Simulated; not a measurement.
# BTBT (C14H8S2): single points with varied inputs

Aim: run BTBT (C14H8S2) under a spread of inputs, and see what each costs and gives.

Computed with an electronic-structure code, Gaussian basis. Level: the settings change from run to run.

4 further runs of the same task are left out: 4 that didn't finish. Runs told in other sessions of the task aren't counted.

## (1) The molecule

An earlier PBE-D4/def2-SVP relaxation fixed the geometry.

SMILES `c1ccc2c(c1)sc1c3ccccc3sc21`, 24 atoms, charge 0, spin multiplicity 1.

Atoms are counted from 1 here; the program's logs count them from 0.

Bond lengths: C1–C2 1.413 Å, C1–C6 1.400 Å, C1–H17 1.100 Å, C2–C3 1.397 Å, C2–H18 1.100 Å, C3–C4 1.413 Å, C3–H19 1.101 Å, C4–C5 1.432 Å, C4–C16 1.435 Å, C5–C6 1.404 Å, C5–S7 1.764 Å, C6–H20 1.100 Å, S7–C8 1.751 Å, C8–C9 1.435 Å, C8–C16 1.394 Å, C9–C10 1.413 Å, C9–C14 1.432 Å, C10–C11 1.397 Å and more. Angles: C2–C1–C6 120.9°, C2–C1–H17 119.8°, C6–C1–H17 119.3°, C1–C2–C3 120.8°, C1–C2–H18 119.6°, C3–C2–H18 119.6°, C2–C3–C4 119.5°, C2–C3–H19 120.8°, C4–C3–H19 119.7°, C3–C4–C5 119.0°, C3–C4–C16 130.9°, C5–C4–C16 110.0°, C4–C5–C6 121.3°, C4–C5–S7 112.7°, C6–C5–S7 126.0°, C1–C6–C5 118.5°, C1–C6–H20 120.8°, C5–C6–H20 120.7° and more.

## (2) r2SCAN0/STO-3G

Options: atoms shaken by 0.03 Å, density fitting with cc-pVTZ-jkfit.

The input, in.yaml:

```yaml
crystal:
  periodic: [false, false, false]
  atoms:
    - {symbol: C, position_ang: [-4.344480, 1.028424, 0.683459]}
    - {symbol: C, position_ang: [-4.215982, 0.290181, -0.518157]}
    - {symbol: C, position_ang: [-3.024426, -0.235712, -0.953129]}
    - {symbol: C, position_ang: [-1.837660, 0.083155, -0.287362]}
    - {symbol: C, position_ang: [-1.898563, 0.882928, 0.909125]}
    - {symbol: C, position_ang: [-3.114850, 1.401486, 1.330649]}
    - {symbol: S, position_ang: [-0.389290, 1.199898, 1.709453]}
    - {symbol: C, position_ang: [0.445129, 0.286301, 0.497360]}
    - {symbol: C, position_ang: [1.782371, -0.111736, 0.277336]}
    - {symbol: C, position_ang: [3.058759, 0.245180, 0.973873]}
    - {symbol: C, position_ang: [4.208187, -0.213706, 0.516920]}
    - {symbol: C, position_ang: [4.298692, -1.083472, -0.603753]}
    - {symbol: C, position_ang: [3.110079, -1.416591, -1.371203]}
    - {symbol: C, position_ang: [1.898026, -0.882691, -0.951485]}
    - {symbol: S, position_ang: [0.376385, -1.188285, -1.648848]}
    - {symbol: C, position_ang: [-0.399546, -0.215298, -0.462043]}
    - {symbol: H, position_ang: [-5.332108, 1.422034, 0.967330]}
    - {symbol: H, position_ang: [-5.150455, -0.024250, -1.078359]}
    - {symbol: H, position_ang: [-2.942788, -0.885997, -1.869873]}
    - {symbol: H, position_ang: [-3.220969, 2.064592, 2.342985]}
    - {symbol: H, position_ang: [2.886564, 0.846077, 1.837054]}
    - {symbol: H, position_ang: [5.130869, 0.045919, 1.015608]}
    - {symbol: H, position_ang: [5.301785, -1.419505, -0.987132]}
    - {symbol: H, position_ang: [3.228838, -2.029421, -2.321830]}
basis:
  gaussian: {orbitals: STO-3G, fitting: {mean_field: cc-pVTZ-jkfit}}
hamiltonian: {xc: {name: r2SCAN0}}
```

Launch:

```sh
$ dft run in.yaml --threads 4 --pin off --events-out ev --progress --plain --max-ram 6963MiB
```

Output:

```text
Functional definition: r2SCAN0
  name "r2SCAN0"
  cite "Bursch, Neugebauer, Ehlert & Grimme, J. Chem. Phys. 156, 134105 (2022) doi:10.1063/5.0086040"
  cite "Furness, Kaplan, Ning, Perdew & Sun, J. Phys. Chem. Lett. 11, 8208 (2020) doi:10.1021/acs.jpclett.0c02405"
  cite "Furness, Kaplan, Ning, Perdew & Sun, J. Phys. Chem. Lett. 11, 9248 (2020) doi:10.1021/acs.jpclett.0c03077"
  parent r2scan
  parameter a = 0.25
  parameter k0 = 0.174
  parameter k1 = 0.065
  parameter a1 = 4.9479
  exchange = (1 - a)*r2scan_x(k0 = k0, k1 = k1, a1 = a1) + a*exact_x
  correlation = r2scan_c
1588 factors; integrals over basis functions are off by at most 8.3e-4 eV
mean field evaluation 1: about -35892.0572 eV, gradient 1.3e1 eV
mean field evaluation 2: about -35892.1616 eV, gradient 1.3e1 eV
mean field evaluation 4: about -35892.7542 eV, gradient 1.6e0 eV
mean field evaluation 8: about -35892.7962 eV, gradient 1.1e-1 eV
mean field evaluation 16: about -35892.7962 eV, gradient 4.8e-5 eV
mean field -35892.79620970 eV, -1319.0359316952 hartree, gradient 4.8e-5 eV, S^2 0.000000; 0 other end points of the search recorded, 0 dependent functions left out
reference -35892.79621729 eV, -1319.0359319743 hartree; 62, 62 occupied and 34, 34 virtual orbitals, 1588 factors
Total energy: -35892.79621729 eV, -1319.0359319743 hartree
```

Wall time 6 s (4 threads of Arm Neoverse V1, shared host).

## (3) B2GP-PLYP/STO-3G

Set apart from the defaults: coordinates scaled by 0.96.

The input, in.yaml:

```yaml
crystal:
  periodic: [false, false, false]
  atoms:
    - {symbol: C, position_ang: [-4.134692, 1.023652, 0.631064]}
    - {symbol: C, position_ang: [-4.056260, 0.243996, -0.476118]}
    - {symbol: C, position_ang: [-2.874132, -0.221374, -0.904829]}
    - {symbol: C, position_ang: [-1.745042, 0.092340, -0.222427]}
    - {symbol: C, position_ang: [-1.840795, 0.883618, 0.897576]}
    - {symbol: C, position_ang: [-3.030806, 1.349271, 1.325426]}
    - {symbol: S, position_ang: [-0.338257, 1.174155, 1.622770]}
    - {symbol: C, position_ang: [0.430097, 0.249444, 0.447669]}
    - {symbol: C, position_ang: [1.744978, -0.092775, 0.222714]}
    - {symbol: C, position_ang: [2.874094, 0.221211, 0.904935]}
    - {symbol: C, position_ang: [4.056318, -0.243608, 0.475856]}
    - {symbol: C, position_ang: [4.134752, -1.023307, -0.631286]}
    - {symbol: C, position_ang: [3.030826, -1.349200, -1.325473]}
    - {symbol: C, position_ang: [1.840763, -0.883895, -0.897398]}
    - {symbol: S, position_ang: [0.338205, -1.174684, -1.622421]}
    - {symbol: C, position_ang: [-0.430187, -0.250069, -0.447256]}
    - {symbol: H, position_ang: [-5.074149, 1.381691, 0.955169]}
    - {symbol: H, position_ang: [-4.936665, 0.000695, -1.006512]}
    - {symbol: H, position_ang: [-2.813037, -0.828869, -1.767049]}
    - {symbol: H, position_ang: [-3.093394, 1.956481, 2.187052]}
    - {symbol: H, position_ang: [2.812961, 0.828507, 1.767292]}
    - {symbol: H, position_ang: [4.936758, 0.000176, 1.005975]}
    - {symbol: H, position_ang: [5.074206, -1.381260, -0.955505]}
    - {symbol: H, position_ang: [3.093476, -1.956216, -2.187232]}
basis:
  gaussian: {orbitals: STO-3G}
hamiltonian: {xc: {name: B2GP-PLYP}}
scf: {omitted_lower_state_checks: [starts]}
```

Same command.

Output, shortened:

```text
Functional definition: B2GP-PLYP
  name "B2GP-PLYP"
  cite "Karton, Tarnopolsky, Lamère, Schatz & Martin, J. Phys. Chem. A 112, 12868 (2008) doi:10.1021/jp801805p"
  cite "Becke, Phys. Rev. A 38, 3098 (1988) doi:10.1103/PhysRevA.38.3098"
  cite "Lee, Yang & Parr, Phys. Rev. B 37, 785 (1988) doi:10.1103/PhysRevB.37.785"
[...]
1319 factors; integrals over basis functions are off by at most 3.3e-5 eV
[...]
mean field -35849.18379512 eV, -1317.4332050210 hartree, gradient 5.0e-6 eV, S^2 0.000000; 0 other end points of the search recorded, 0 dependent functions left out
24 core orbitals not correlated: weight in the atoms' cores, before any rotation towards them, 1.000 or more for the frozen orbitals, at most 0.000 for the correlated occupied ones
reference -35849.18394484 eV, -1317.4332105232 hartree; 38, 38 occupied and 34, 34 virtual orbitals, 1319 factors
second order -26.63952550 eV of doubles, -0.00000000 eV of singles
Total energy: -35858.77417402 eV, -1317.7856449450 hartree
Checks for a lower state left out: starts
```

Run time: 4.7 s. Hardware: 4 threads of Arm Neoverse V1, shared host.

## (4) B97/def2-mTZVP

Set apart from the defaults: charge -1, multiplicity 2, atoms shaken by 0.08 Å, a grid of angular degree 23.

The input, in.yaml:

```yaml
crystal:
  periodic: [false, false, false]
  atoms:
    - {symbol: C, position_ang: [-4.298811, 1.021078, 0.696900]}
    - {symbol: C, position_ang: [-4.236276, 0.249672, -0.496265]}
    - {symbol: C, position_ang: [-3.032483, -0.191720, -0.963558]}
    - {symbol: C, position_ang: [-1.868013, 0.187208, -0.270819]}
    - {symbol: C, position_ang: [-2.002116, 1.062076, 0.901661]}
    - {symbol: C, position_ang: [-3.216622, 1.365222, 1.466192]}
    - {symbol: S, position_ang: [-0.394637, 1.305979, 1.714064]}
    - {symbol: C, position_ang: [0.459679, 0.277605, 0.389874]}
    - {symbol: C, position_ang: [1.893944, 0.018285, 0.196292]}
    - {symbol: C, position_ang: [2.952173, 0.188572, 1.013612]}
    - {symbol: C, position_ang: [4.311489, -0.256076, 0.527599]}
    - {symbol: C, position_ang: [4.242227, -1.134767, -0.726634]}
    - {symbol: C, position_ang: [3.193963, -1.384729, -1.407480]}
    - {symbol: C, position_ang: [1.913642, -0.919561, -0.934305]}
    - {symbol: S, position_ang: [0.449480, -1.132086, -1.627026]}
    - {symbol: C, position_ang: [-0.347137, -0.191803, -0.543486]}
    - {symbol: H, position_ang: [-5.255426, 1.538301, 1.076908]}
    - {symbol: H, position_ang: [-5.153538, 0.083081, -1.055396]}
    - {symbol: H, position_ang: [-2.835125, -0.801396, -1.852281]}
    - {symbol: H, position_ang: [-3.156833, 2.070296, 2.144771]}
    - {symbol: H, position_ang: [2.986232, 0.944211, 1.885490]}
    - {symbol: H, position_ang: [5.285730, -0.035611, 1.036895]}
    - {symbol: H, position_ang: [5.164312, -1.405131, -0.896163]}
    - {symbol: H, position_ang: [3.204561, -1.959328, -2.198797]}
basis:
  gaussian: {orbitals: def2-mTZVP, final_grid: {core_spheres: 8, valence_spheres: 7, degree: 23}}
total_charge: -1
magnetization: {spin_polarized: true, initial_magnetization: 1}
hamiltonian: {xc: {name: B97}}
scf: {omitted_lower_state_checks: [starts]}
```

The command is unchanged.

Output, shortened:

```text
Functional definition: B97
  name "B97"
  cite "Becke, J. Chem. Phys. 107, 8554 (1997) doi:10.1063/1.475007"
[...]
      + integral(e_c_pw_opposite_spin*poly(b97_u_opposite, cos0, cos1, cos2))
[...]
3386 factors; their error is unknown
[...]
mean field -36311.80891685 eV, -1334.4343646661 hartree, gradient 5.0e-6 eV, S^2 0.758814; 0 other end points of the search recorded, 0 dependent functions left out
reference -36311.80895695 eV, -1334.4343661397 hartree; 63, 62 occupied and 271, 272 virtual orbitals, 3386 factors
Total energy: -36311.80895695 eV, -1334.4343661397 hartree
Checks for a lower state left out: starts
```

Wall time 61 s (4 threads of Arm Neoverse V1, shared host); peak memory 1.7 GiB.

⟨S²⟩ 0.759.

## (5) All runs side by side

```tsv
level	charge	multiplicity	geometry	functions	energy (eV)	time
r2SCAN0/STO-3G	0	1	shaken	96	-35892.796	6 s
B2GP-PLYP/STO-3G	0	1	scaled	96	-35858.774	4.7 s
B97/def2-mTZVP	-1	2	shaken	334	-36311.809	61 s
```

## (6) Summary of results

| quantity | value |
| --- | --- |
| runs | 3 |
| quickest | B2GP-PLYP/STO-3G, 4.7 s |
| slowest | B97/def2-mTZVP, 61 s |

What this shows: The runs differ in state or geometry as well as level, so their energies can't be set against each other. Run time spans a factor of 13, from B2GP-PLYP/STO-3G to B97/def2-mTZVP. The jobs differ in tasks and options as well as level.
